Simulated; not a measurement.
# Sr3Bi: structure types compared

Which of 3 starting structures gives the lowest energy for Sr3Bi? Each is relaxed alike.

Program: an electronic-structure code. Level of theory: DFT PBE, scalar-relativistic, plane waves, PAW. These are calculated values, not measurements.

## Step 1: The system as given

The structure is cubic, space group Pm-3m (No. 221). The conventional cell has a = 5.469 Å, b = 5.469 Å, c = 5.469 Å, α = 90.00°, β = 90.00°, γ = 90.00°. Sr (site symmetry 4/mmm) has 8 Sr at 3.87 Å and 4 Bi at 3.87 Å as nearest neighbours. Bi (site symmetry m-3m) is surrounded by 12 Sr at 3.87 Å.

Structure file:

```xyz
4
Lattice="5.4688 0.0000 0.0000 0.0000 5.4688 0.0000 0.0000 0.0000 5.4688" Properties=species:S:1:pos:R:3 pbc="T T T"
Sr    0.0000    2.7344    2.7344
Sr    2.7344    0.0000    2.7344
Sr    2.7344    2.7344    0.0000
Bi    0.0000    0.0000    0.0000
```

This is candidate A: Cu3Au (L1_2) type (Pm-3m, No. 221).

## Step 2: A first look at the start (candidate A)

input.yaml reads:

```yaml
crystal:
  lattice:
    - [5.4688055846, 0.0, 0.0]
    - [0.0, 5.4688055846, 0.0]
    - [0.0, 0.0, 5.4688055846]
  atoms:
    - { symbol: Sr, position: [0.0, 0.5, 0.5] }
    - { symbol: Sr, position: [0.5, 0.0, 0.5] }
    - { symbol: Sr, position: [0.5, 0.5, 0.0] }
    - { symbol: Bi, position: [0.0, 0.0, 0.0] }
basis:
  ecutwfc: 420
kpoints:
  mp_grid: { grid: [4, 4, 4] }
hamiltonian:
  xc: pbe
scf:
  occupations: { method: gaussian, width: 0.1 }
  lower_state_search: "off"
output:
  forces: true
  stress: true
  eigenvalues: true
```

Command:

```sh
$ dft run input.yaml --threads 1 --pin off --max-ram 2560MiB --backend cpu --events-out ev --progress --plain --runs-dir out
```

The program printed, shortened:

```text
Warning: RAYON_NUM_THREADS=1 ignored (pool sized by the plan → 1); use --threads N
[...]
Pseudopotentials: kind: paw
Pseudopotential: Sr, paw, valence charge 10, recommended cutoff 420 eV (normal), Sr.paw
Pseudopotential: Bi, paw, valence charge 15, recommended cutoff 420 eV (normal), Bi.paw
Functional definition: PBE
[...]
Crystal: 4 atoms, lattice volume = 163.560 Å³
Basis set: ecut = 420 eV, 3191 PW (Γ), exchange–correlation on 80×80×80 points (8 copies of the dense FFT grid, shifted against one another)
Bands: 27, of which v1, the nominal top of the filled ones, is band 23 counted from 1 (22 counted from 0)
Symmetry: 48 space group operations
Space group: Pm-3m (ITA 221), of the structure as read, at distance tolerance 5.5e-5 Å
[...]
SCF converged after 7 iterations
Free energy (F): -23030.934094 eV
[...]
E sigma→0 (E₀):  -23030.926240 eV
Entropy (-TS):   -0.015709 eV (-3.927 meV/atom)
Fermi energy:    7.838986 eV
[...]
--- Forces (eV/Å), atoms counted from 1 ---
  atom   1  Sr     0.00000000     0.00000000     0.00000000
  atom   2  Sr    -0.00000000     0.00000000    -0.00000000
  atom   3  Sr    -0.00000000    -0.00000000    -0.00000000
  atom   4  Bi    -0.00000000    -0.00000000    -0.00000000
[...]
--- Stress (GPa, compression-positive) ---
        0.019525       0.000000       0.000000
        0.000000       0.019525       0.000000
        0.000000       0.000000       0.019525
  P = ⅓ Tr σ = 0.0195 GPa (0.195 kbar)
--- Band table (eV; the first three rows and the last of 10) ---
[... band rows left out ...]
[...]
```

Wall time 3 s (1 thread of Arm Neoverse V1, shared host); peak memory 0.37 GiB.

The probe gives pressure 0.0 GPa, largest force 0.00 eV/Å, gap on this mesh none (metal). The gap decides the next run's mesh: 8×8×8 points.

## Step 3: The relaxation (candidate A)

input.yaml, as its differences from that of step 2:

```diff
@@ -13,3 +13,3 @@
 kpoints:
-  mp_grid: { grid: [4, 4, 4] }
+  mp_grid: { grid: [8, 8, 8] }
 hamiltonian:
@@ -18,3 +18,2 @@
   occupations: { method: gaussian, width: 0.1 }
-  lower_state_search: "off"
 output:
@@ -23 +22,6 @@
   eigenvalues: true
+relax:
+  adjacent_minimum: "off"
+  f_tol: 0.01
+  max_steps: 80
+  cell: { stress_tol: 0.05 }
```

Command:

```sh
$ dft run input.yaml --threads 1 --pin off --max-ram 2560MiB --backend cpu --events-out ev --progress --plain --runs-dir out
```

The program printed, shortened:

```text
Warning: RAYON_NUM_THREADS=1 ignored (pool sized by the plan → 1); use --threads N
[...]
[... 4 set-up lines as earlier in the session ...]
[...]
Crystal: 4 atoms, lattice volume = 163.560 Å³
[...]
  cell:  # Å, volume = 162.4053 Å³
    - [5.45590470022456, 3.6913657267422018e-34, -8.024708101613482e-35]
    - [3.6913657267422018e-34, 5.45590470022456, 8.024708101613482e-36]
    - [1.2839532962581572e-34, 8.024708101613482e-36, 5.45590470022456]
  atoms:
    - { symbol: Sr, position: [4.12695079390388e-37, 0.5, 0.5] }
    - { symbol: Sr, position: [0.5, 1.0603970786192788e-37, 0.5] }
    - { symbol: Sr, position: [0.5, 0.5, 1.7195628298212978e-37] }
    - { symbol: Bi, position: [4.1269507920889046e-37, 6.018469903164723e-38, -1.948837873765433e-37] }
```

It took 37 s on 1 thread of Arm Neoverse V1, shared host; peak memory 0.45 GiB.

The steps of the relaxation:

| step | E - E(step 1) (eV/cell) | largest force component (eV/Å) | pressure (GPa) | volume (Å³) |
| --- | --- | --- | --- | --- |
| 1 | 0.0000 | 0.0000 | -0.13 | 163.56 |
| 2 | -0.0004 | 0.0000 | -0.06 | 162.95 |
| 3 | -0.0005 | 0.0000 | 0.00 | 162.41 |
| 4 | -0.0005 | 0.0000 | 0.00 | 162.41 |

Step 1 is the start. Step 4 repeats the geometry before it on a plane-wave basis chosen anew for that cell, so its energy need not be comparable with the rows above.

|  | before | after | change |
| --- | --- | --- | --- |
| a (Å) | 5.469 | 5.456 | -0.2 % |
| b (Å) | 5.469 | 5.456 | -0.2 % |
| c (Å) | 5.469 | 5.456 | -0.2 % |
| volume (Å³/atom) | 40.89 | 40.60 | -0.7 % |
| shortest distance (Å) | 3.867 | 3.858 | -0.2 % |
| space group (0.01 Å) | Pm-3m | Pm-3m | same |

The run keeps the 48 symmetry operations of the start, so it could not have lowered the symmetry.

## Step 4: Candidate B: A15 type (Pm-3n, No. 223)

The structure is cubic, space group Pm-3n (No. 223). Conventional cell: a = 6.958 Å, b = 6.958 Å, c = 6.958 Å, α = 90.00°, β = 90.00°, γ = 90.00°. Sr (site symmetry -4m2) has 2 Sr at 3.48 Å and 4 Bi at 3.89 Å as nearest neighbours. Bi (site symmetry m-3) is surrounded by 12 Sr at 3.89 Å.

```cif
data_structure
_symmetry_space_group_name_H-M 'Pm-3n'
_symmetry_Int_Tables_number 223
_cell_length_a 6.9579
_cell_length_b 6.9579
_cell_length_c 6.9579
_cell_angle_alpha 90.000
_cell_angle_beta 90.000
_cell_angle_gamma 90.000
_cell_volume 336.85
loop_
_atom_site_label
_atom_site_type_symbol
_atom_site_symmetry_multiplicity
_atom_site_Wyckoff_symbol
_atom_site_fract_x
_atom_site_fract_y
_atom_site_fract_z
_atom_site_occupancy
Sr1 Sr 6 c 0.00000 0.50000 0.25000 1
Bi1 Bi 2 a 0.00000 0.00000 0.00000 1
```

## Step 5: A first look at the start (candidate B)

input.yaml reads:

```yaml
crystal:
  lattice:
    - [6.957938739, 0.0, 0.0]
    - [0.0, 6.957938739, 0.0]
    - [0.0, 0.0, 6.957938739]
  atoms:
    - { symbol: Sr, position: [0.0, 0.5, 0.25] }
    - { symbol: Sr, position: [0.0, 0.5, 0.75] }
    - { symbol: Sr, position: [0.25, 0.0, 0.5] }
    - { symbol: Sr, position: [0.75, 0.0, 0.5] }
    - { symbol: Sr, position: [0.5, 0.75, 0.0] }
    - { symbol: Sr, position: [0.5, 0.25, 0.0] }
    - { symbol: Bi, position: [0.0, 0.0, 0.0] }
    - { symbol: Bi, position: [0.5, 0.5, 0.5] }
basis:
  ecutwfc: 420
kpoints:
  mp_grid: { grid: [4, 4, 4] }
hamiltonian:
  xc: pbe
scf:
  occupations: { method: gaussian, width: 0.1 }
  lower_state_search: "off"
output:
  forces: true
  stress: true
  eigenvalues: true
```

Command:

```sh
$ dft run input.yaml --threads 1 --pin off --max-ram 2560MiB --backend cpu --events-out ev --progress --plain --runs-dir out
```

The program printed, shortened:

```text
[...]
SCF converged after 6 iterations
Free energy (F): -46060.664324 eV
[...]
E sigma→0 (E₀):  -46060.630141 eV
Entropy (-TS):   -0.068366 eV (-8.546 meV/atom)
Fermi energy:    7.349855 eV
[...]
--- Forces (eV/Å), atoms counted from 1 ---
  atom   1  Sr    -0.00000000    -0.00000000    -0.00000000
  atom   2  Sr    -0.00000000     0.00000000     0.00000000
  atom   3  Sr     0.00000000     0.00000000    -0.00000000
[...]
  atom   5  Sr    -0.00000000     0.00000000    -0.00000000
  atom   6  Sr     0.00000000     0.00000000     0.00000000
  atom   7  Bi     0.00000000    -0.00000000     0.00000000
  atom   8  Bi     0.00000000    -0.00000000    -0.00000000
[...]
--- Stress (GPa, compression-positive) ---
        0.110210      -0.000000       0.000000
        0.000000       0.110210       0.000000
        0.000000       0.000000       0.110210
  P = ⅓ Tr σ = 0.1102 GPa (1.102 kbar)
--- Band table (eV; the first three rows and the last of 10) ---
[...]
```

Wall time 9.8 s (1 thread of Arm Neoverse V1, shared host); peak memory 0.53 GiB.

From the probe: pressure 0.1 GPa, largest force 0.00 eV/Å, gap on this mesh none (metal). By this gap the next run takes a mesh of 6×6×6.

## Step 6: Relaxing cell and atoms (candidate B)

input.yaml, as its differences from that of step 5:

```diff
@@ -17,3 +17,3 @@
 kpoints:
-  mp_grid: { grid: [4, 4, 4] }
+  mp_grid: { grid: [6, 6, 6] }
 hamiltonian:
@@ -22,3 +22,2 @@
   occupations: { method: gaussian, width: 0.1 }
-  lower_state_search: "off"
 output:
@@ -27 +26,6 @@
   eigenvalues: true
+relax:
+  adjacent_minimum: "off"
+  f_tol: 0.01
+  max_steps: 80
+  cell: { stress_tol: 0.05 }
```

Command:

```sh
$ dft run input.yaml --threads 1 --pin off --max-ram 2560MiB --backend cpu --events-out ev --progress --plain --runs-dir out
```

The program printed:

```text
Warning: RAYON_NUM_THREADS=1 ignored (pool sized by the plan → 1); use --threads N
Engine: dft, aarch64-unknown-linux-gnu
[... 4 set-up lines as earlier in the session ...]
  parameter kappa = 0.804
  parameter beta = 0.06672455060314922
  exchange = pbe_x(kappa = kappa, mu = beta*pi^2/3)
  correlation = pbe_c(beta = beta)
Crystal: 8 atoms, lattice volume = 336.854 Å³
Basis set: ecut = 420 eV, 6619 PW (Γ), exchange–correlation on 96×96×96 points (8 copies of the dense FFT grid, shifted against one another)
Bands: 54, of which v1, the nominal top of the filled ones, is band 45 counted from 1 (44 counted from 0)
[... 1 set-up line as earlier in the session ...]
Space group: Pm-3n (ITA 223), of the structure as read, at distance tolerance 7.0e-5 Å
k-points: 20 of 216
Non-local potential: Sr, projectors of the file, l = 0: 3, l = 1: 2, l = 2: 2
Non-local potential: Bi, projectors of the file, l = 0: 2, l = 1: 2, l = 2: 2, l = 3: 2
PAW form: soft (Blöchl's): semilocal exchange-correlation on the pseudo side does not see the compensation charge
PAW one-centre angular grid: Sr, 110 points (default); XC on 64 Gauss nodes
PAW one-centre angular grid: Bi, 590 points (default); XC on 64 Gauss nodes
Initial density: superposition of atomic densities (neutral atoms: chi_scale 0, normalization atom), corrected by the library's trained network
Initial wavefunctions: pseudopotential atomic-orbital guess
Functional: x = pbe(κ = 0.804, μ = 0.2195149727645171), c = pbe(β = 0.06672455060314922)
SCF iter   1: F=—  HF=-46060.654937 eV  |F-HF|=—  |Δ(HF+E_count)|=         —  Δρ=1.07e-3  dr2=4.24e-3  ethr=1.77e-3  ⟨swp⟩=14.5  Hψ=5989  notcnv=0
preconditioner: auto → Kerker (q_TF=auto, 2.190 Å⁻¹)  [metal: Δε(μ)=0.020 eV  Ē_g=2.592 eV  σ=0.100 eV  W_gap=0.11  n_scr=56 (ndim 8)  ℏωp=8.6 eV  f_vac=0.000  D(μ)=15.13/eV (n_scr^D=122)]
SCF iter   2: F=—  HF=-46060.660088 eV  |F-HF|=—  |Δ(HF+E_count)|=   5.15e-3  Δρ=6.62e-4  dr2=1.77e-3  ethr=4.71e-6  ⟨swp⟩=3.1  Hψ=2751  notcnv=0  defer=1
SCF iter   3: F=—  HF=-46060.661167 eV  |F-HF|=—  |Δ(HF+E_count)|=   1.08e-3  Δρ=1.59e-4  dr2=1.53e-4  ethr=1.97e-6  ⟨swp⟩=3.0  Hψ=2090  notcnv=0  defer=1
SCF iter   4: F=—  HF=-46060.661138 eV  |F-HF|=—  |Δ(HF+E_count)|=   2.88e-5  Δρ=8.11e-5  dr2=2.89e-5  ethr=1.70e-7  ⟨swp⟩=1.9  Hψ=1099  notcnv=0  defer=1
SCF iter   5: F=—  HF=-46060.661427 eV  |F-HF|=—  |Δ(HF+E_count)|=   2.89e-4  Δρ=1.48e-5  dr2=9.34e-7  ethr=3.22e-8  ⟨swp⟩=2.4  Hψ=1676  notcnv=0  defer=1
SCF iter   6: F=-46060.661427 eV  HF=-46060.661427 eV  |F-HF|=1.05e-8  |Δ(HF+E_count)|=   5.87e-7  Δρ=4.56e-6  dr2=7.20e-8  ethr=1.11e-10  ⟨swp⟩=10.1  Hψ=6369  notcnv=0
SCF 1 converged in 6 iterations: F = -46060.661427 eV  dr2 = 7.20e-8
relax step   1: F+E_penalty+E_count = -46060.66142747 eV  Δ(F+E_penalty+E_count) = +0.000e0 eV  max|allowed force component| = 1.077e-16 eV/Å  Δτ_max = 0.0000 Å  P = +0.047 GPa  Ω = 336.854 Å³  (6 SCF iters, dr2 threshold 1.00e-7 eV, accepted)
Initial density: handed on by an earlier stage of this run
Initial wavefunctions: pseudopotential atomic-orbital guess (no wavefunctions were taken with the density)
iter 1 solved again at ethr=6.50e-7 eV; its pass at ethr=3.10e-3 eV (dr2=5.85e-4 eV) is discarded
SCF iter   1: F=—  HF=-46060.661183 eV  |F-HF|=—  |Δ(HF+E_count)|=         —  Δρ=5.04e-6  dr2=7.22e-8  ethr=6.50e-7  ⟨swp⟩=4.0  Hψ=9033  notcnv=0
eigensolver tolerance schedule: the retry pair's looser diagonalisation over-reported the residual by 8097.11 of it (diagonalisation noise at an unbounded share of the residual, at the tolerance the schedule requests for it); recorded, not acted on — ethr = c·dr2/N_el stays at c = 1.0e-1
preconditioner: auto → Kerker (q_TF=auto, 2.190 Å⁻¹)  [metal: Δε(μ)=0.019 eV  Ē_g=2.592 eV  σ=0.100 eV  W_gap=0.11  n_scr=56 (ndim 8)  ℏωp=8.6 eV  f_vac=0.000  D(μ)=15.14/eV (n_scr^D=122)]
SCF iter   2: F=—  HF=-46060.661427 eV  |F-HF|=—  |Δ(HF+E_count)|=   2.45e-4  Δρ=2.59e-6  dr2=2.93e-8  ethr=8.03e-11  ⟨swp⟩=4.5  Hψ=3091  notcnv=0
SCF iter   3: F=—  HF=-46060.661427 eV  |F-HF|=—  |Δ(HF+E_count)|=   7.05e-9  Δρ=9.15e-7  dr2=3.40e-9  ethr=3.26e-11  ⟨swp⟩=2.0  Hψ=1307  notcnv=0
SCF iter   4: F=—  HF=-46060.661427 eV  |F-HF|=—  |Δ(HF+E_count)|=   2.10e-9  Δρ=3.04e-7  dr2=3.47e-10  ethr=3.78e-12  ⟨swp⟩=3.0  Hψ=2066  notcnv=0
SCF iter   5: F=-46060.661427 eV  HF=-46060.661427 eV  |F-HF|=1.46e-11  |Δ(HF+E_count)|=  1.46e-10  Δρ=9.77e-8  dr2=5.26e-11  ethr=1.00e-12  ⟨swp⟩=8.4  Hψ=4646  notcnv=0
SCF 2 converged in 5 iterations: F = -46060.661427 eV  dr2 = 5.26e-11
relax step   2: F+E_penalty+E_count = -46060.66142749 eV  Δ(F+E_penalty+E_count) = -2.637e-8 eV  max|allowed force component| = 4.684e-17 eV/Å  Δτ_max = 0.0000 Å  P = +0.047 GPa  Ω = 336.854 Å³  stress off target by 4.72e-2 GPa  SCF on the basis re-selected at this cell (its energy is not comparable with the rows above)  (5 SCF iters)
basis re-selected at this cell: Δ(F+E_penalty+E_count) = -2.637e-8 eV, ΔP = +0.000 GPa vs the last step (what re-selecting the basis moved, of the pressure what is left beyond the Pulay correction that the steps carried, after the strain that the cell walked since its last selection, with what the two solves' SCF thresholds leave and, on support functions, any second-order correction that the steps lacked; it is no measure of the basis error at this ecutwfc). This SCF's stress stands 4.72e-2 GPa from its target on what of the cell is left free (relax.cell.stress_tol is 5.00e-2 GPa) and its largest allowed force component is 4.68e-17 eV/Å (relax.f_tol is 1.00e-2 eV/Å): within both
SCF converged after 5 iterations
Free energy (F): -46060.661427 eV
Harris-Foulkes:  -46060.661427 eV  (|F-HF|=1.46e-11)
Internal energy: -46060.585716 eV  (E = F + TS)
E sigma→0 (E₀):  -46060.623572 eV
Entropy (-TS):   -0.075712 eV (-9.464 meV/atom)
Fermi energy:    7.386489 eV
--- Per-component energies (eV) ---
  E_band       = -951.127200
  E_kinetic    = 2064.993608
  E_local      = -7670.315035  (includes V_loc(G=0)·N_el)
  E_nonlocal   = 2331.468848
  E_hartree    = 2195.328811
  E_xc         = -1334.185592
  E_vxc        = -1250.238981  (∫ρ·V_xc dr)
  E_paw        = -37495.945307  (= ΣΔE_a)
  E_vpaw       = -817.692515  (= ΣTr[D̂ρ^β])
  E_aug_tail   = -0.000881  (compensation charges beyond the density's cutoff)
  E_ewald      = -6151.930168
  E_smearing   = -0.075712  (= −TS)
  E_closure    = 0.000000  (closes the sum)
  Σ components = -46060.661427   (vs F -46060.661427, Δ=0.00e0)
--- Forces (eV/Å), atoms counted from 1 ---
  atom   1  Sr    -0.00000000     0.00000000    -0.00000000
  atom   2  Sr    -0.00000000     0.00000000     0.00000000
  atom   3  Sr     0.00000000     0.00000000     0.00000000
  atom   4  Sr    -0.00000000    -0.00000000     0.00000000
  atom   5  Sr    -0.00000000     0.00000000     0.00000000
  atom   6  Sr     0.00000000     0.00000000     0.00000000
  atom   7  Bi     0.00000000     0.00000000    -0.00000000
  atom   8  Bi     0.00000000    -0.00000000     0.00000000
  max |Σ_I F_I| component: 6.94e-17 eV/Å
--- Stress (GPa, compression-positive) ---
        0.047166       0.000000       0.000000
        0.000000       0.047166      -0.000000
        0.000000      -0.000000       0.047166
  P = ⅓ Tr σ = 0.0472 GPa (0.472 kbar)
--- Band table (eV; the first three rows and the last of 20) ---
  k-point 0: bands = ["-29.0109", "-28.9962", "-28.9962", "-28.9401", "-28.9401", "-28.9401", "-14.9568", "-14.9568", "-14.9561", "-14.9561", "-14.9557", "-14.9557", "-14.9557", "-14.9552", "-14.9552", "-14.9552", "-11.4087", "-11.4087", "-11.3546", "-11.0744", "-11.0744", "-11.0744", "-10.9374", "-10.9374", "-10.9374", "-10.9357", "-10.9357", "-10.9357", "-10.8985", "-10.8985", "-10.8985", "-10.7172", "-10.7172", "-10.7172", "-2.9741", "-2.8510", "5.0837", "5.0839", "5.0839", "5.0839", "5.5490", "5.5490", "5.5490", "6.4507", "6.4507", "7.3886", "7.3886", "7.3886", "8.4663", "8.4663", "8.4663", "8.5714", "8.6234", "8.9384"]
  k-point 1: bands = ["-29.0091", "-28.9969", "-28.9933", "-28.9442", "-28.9401", "-28.9401", "-14.9568", "-14.9567", "-14.9561", "-14.9561", "-14.9556", "-14.9556", "-14.9556", "-14.9552", "-14.9552", "-14.9552", "-11.4073", "-11.3910", "-11.3338", "-11.0727", "-11.0727", "-11.0640", "-10.9521", "-10.9521", "-10.9445", "-10.9348", "-10.9196", "-10.9196", "-10.9019", "-10.9019", "-10.9011", "-10.7652", "-10.7173", "-10.7173", "-2.9592", "-2.8531", "4.7306", "4.9015", "5.1202", "5.1202", "5.5458", "5.5458", "6.0200", "6.6098", "6.6586", "7.4008", "7.4008", "7.5063", "8.4459", "8.4459", "8.4810", "8.5728", "8.6448", "8.8182"]
  k-point 2: bands = ["-29.0054", "-28.9989", "-28.9841", "-28.9552", "-28.9401", "-28.9401", "-14.9567", "-14.9566", "-14.9563", "-14.9563", "-14.9555", "-14.9555", "-14.9555", "-14.9553", "-14.9551", "-14.9551", "-11.4031", "-11.3887", "-11.2276", "-11.0696", "-11.0696", "-11.0368", "-10.9688", "-10.9609", "-10.9609", "-10.9277", "-10.9124", "-10.9124", "-10.9083", "-10.9039", "-10.9039", "-10.8938", "-10.7174", "-10.7174", "-2.9235", "-2.8629", "4.4336", "4.5833", "5.1962", "5.1962", "5.5413", "5.5413", "6.6564", "6.9572", "7.1409", "7.4284", "7.4284", "7.6466", "8.3660", "8.3660", "8.4875", "8.5165", "8.5704", "8.6427"]
  k-point 19: bands = ["-28.9708", "-28.9708", "-28.9708", "-28.9708", "-28.9708", "-28.9708", "-14.9567", "-14.9567", "-14.9567", "-14.9567", "-14.9551", "-14.9551", "-14.9551", "-14.9551", "-14.9551", "-14.9551", "-11.0807", "-11.0807", "-11.0807", "-11.0807", "-11.0807", "-11.0807", "-11.0488", "-11.0488", "-10.9475", "-10.9475", "-10.9475", "-10.9475", "-10.9475", "-10.9475", "-10.9200", "-10.9200", "-10.9200", "-10.9200", "-2.8413", "-2.8413", "4.9019", "4.9019", "4.9019", "4.9019", "4.9019", "4.9019", "7.6313", "7.6313", "7.6313", "7.6313", "7.6313", "7.6313", "9.0551", "9.0551", "9.0551", "9.0551", "9.0551", "9.0551"]
--- Relaxed structure (1 steps of the walk, 1 accepted, 1 SCFs on fresh bases) ---
  F+E_penalty+E_count = -46060.66142749 eV   max|allowed force component| = 4.684e-17 eV/Å   (the final SCF, on the basis selected at the relaxed cell)
  cell:  # Å, volume = 336.8541 Å³
    - [6.957938739, 0.0, 0.0]
    - [0.0, 6.957938739, 0.0]
    - [0.0, 0.0, 6.957938739]
  atoms:
    - { symbol: Sr, position: [0.0, 0.49999999999999994, 0.24999999999999997] }
    - { symbol: Sr, position: [0.0, 0.49999999999999994, 0.75] }
    - { symbol: Sr, position: [0.24999999999999997, 0.0, 0.49999999999999994] }
    - { symbol: Sr, position: [0.75, 0.0, 0.49999999999999994] }
    - { symbol: Sr, position: [0.49999999999999994, 0.75, 0.0] }
    - { symbol: Sr, position: [0.49999999999999994, 0.24999999999999997, 0.0] }
    - { symbol: Bi, position: [0.0, 0.0, 0.0] }
    - { symbol: Bi, position: [0.49999999999999994, 0.49999999999999994, 0.49999999999999994] }
```

Run time: 49 s. Hardware: 1 thread of Arm Neoverse V1, shared host; peak memory 0.62 GiB.

The steps of the relaxation:

```
step  E - E(step 1) (eV/cell)  largest force component (eV/Å)  pressure (GPa)  volume (Å³)
   1                   0.0000                          0.0000            0.05       336.85
   2                   0.0000                          0.0000            0.05       336.85
```

Step 1 is the start. Step 2 repeats the geometry before it on a plane-wave basis chosen anew for that cell, so its energy need not be comparable with the rows above.

|  | before | after | change |
| --- | --- | --- | --- |
| a (Å) | 6.958 | 6.958 | 0.0 % |
| b (Å) | 6.958 | 6.958 | 0.0 % |
| c (Å) | 6.958 | 6.958 | 0.0 % |
| volume (Å³/atom) | 42.11 | 42.11 | 0.0 % |
| shortest distance (Å) | 3.479 | 3.479 | 0.0 % |
| space group (0.01 Å) | Pm-3n | Pm-3n | same |

Forces and stress were held to the start's 48 operations: a distortion of lower symmetry was not tested.

## Step 7: Variant: ecutrho_ratio 12, occupations.method tetrahedron_uncorrected, width left out

input.yaml, as its differences from that of step 6:

```diff
@@ -16,2 +16,3 @@
   ecutwfc: 420
+  ecutrho_ratio: 12
 kpoints:
@@ -21,11 +22,6 @@
 scf:
-  occupations: { method: gaussian, width: 0.1 }
+  occupations: { method: tetrahedron_uncorrected }
 output:
   forces: true
+  eigenvalues: true
   stress: true
-  eigenvalues: true
-relax:
-  adjacent_minimum: "off"
-  f_tol: 0.01
-  max_steps: 80
-  cell: { stress_tol: 0.05 }
```

Command:

```sh
$ dft run input.yaml --threads 1 --pin off --max-ram 2560MiB --backend cpu --events-out ev --progress --plain --runs-dir out
```

The program printed, shortened:

```text
Warning: RAYON_NUM_THREADS=1 ignored (pool sized by the plan → 1); use --threads N
band count auto-derived: 55 (N_el = 90.0; filled up to band 45; 54 by the electrons, moments and atoms)
[...]
[... 4 set-up lines as earlier in the session ...]
[...]
Crystal: 8 atoms, lattice volume = 336.854 Å³
[...]
  atom   5  Sr    -0.00000000     0.00000000     0.00000000
  atom   6  Sr     0.00000000    -0.00000000     0.00000000
  atom   7  Bi     0.00000000    -0.00000000    -0.00000000
  atom   8  Bi     0.00000000    -0.00000000    -0.00000000
[...]
--- Stress (GPa, compression-positive) ---
        0.071279       0.000000       0.000000
        0.000000       0.071279       0.000000
       -0.000000       0.000000       0.071279
  P = ⅓ Tr σ = 0.0713 GPa (0.713 kbar)
--- Band table (eV; the first three rows and the last of 20) ---
[...]
```

Wall time 23 s (1 thread of Arm Neoverse V1, shared host); peak memory 1 GiB.

```tsv
run	ending	energy change	pressure (GPa)	gap (eV)	force (eV/Å)	cycles	time
step 6	converged	0	0.0	0.00	0.00	-	49 s
variant	converged	+4.2 meV/atom (σ→0)	0.1	0.00	0.00	7	23 s
```

Changing the numerical grids and smearing moves the energy by +4.2 meV/atom (σ→0 values).

(Continued in part 2 of 3.)
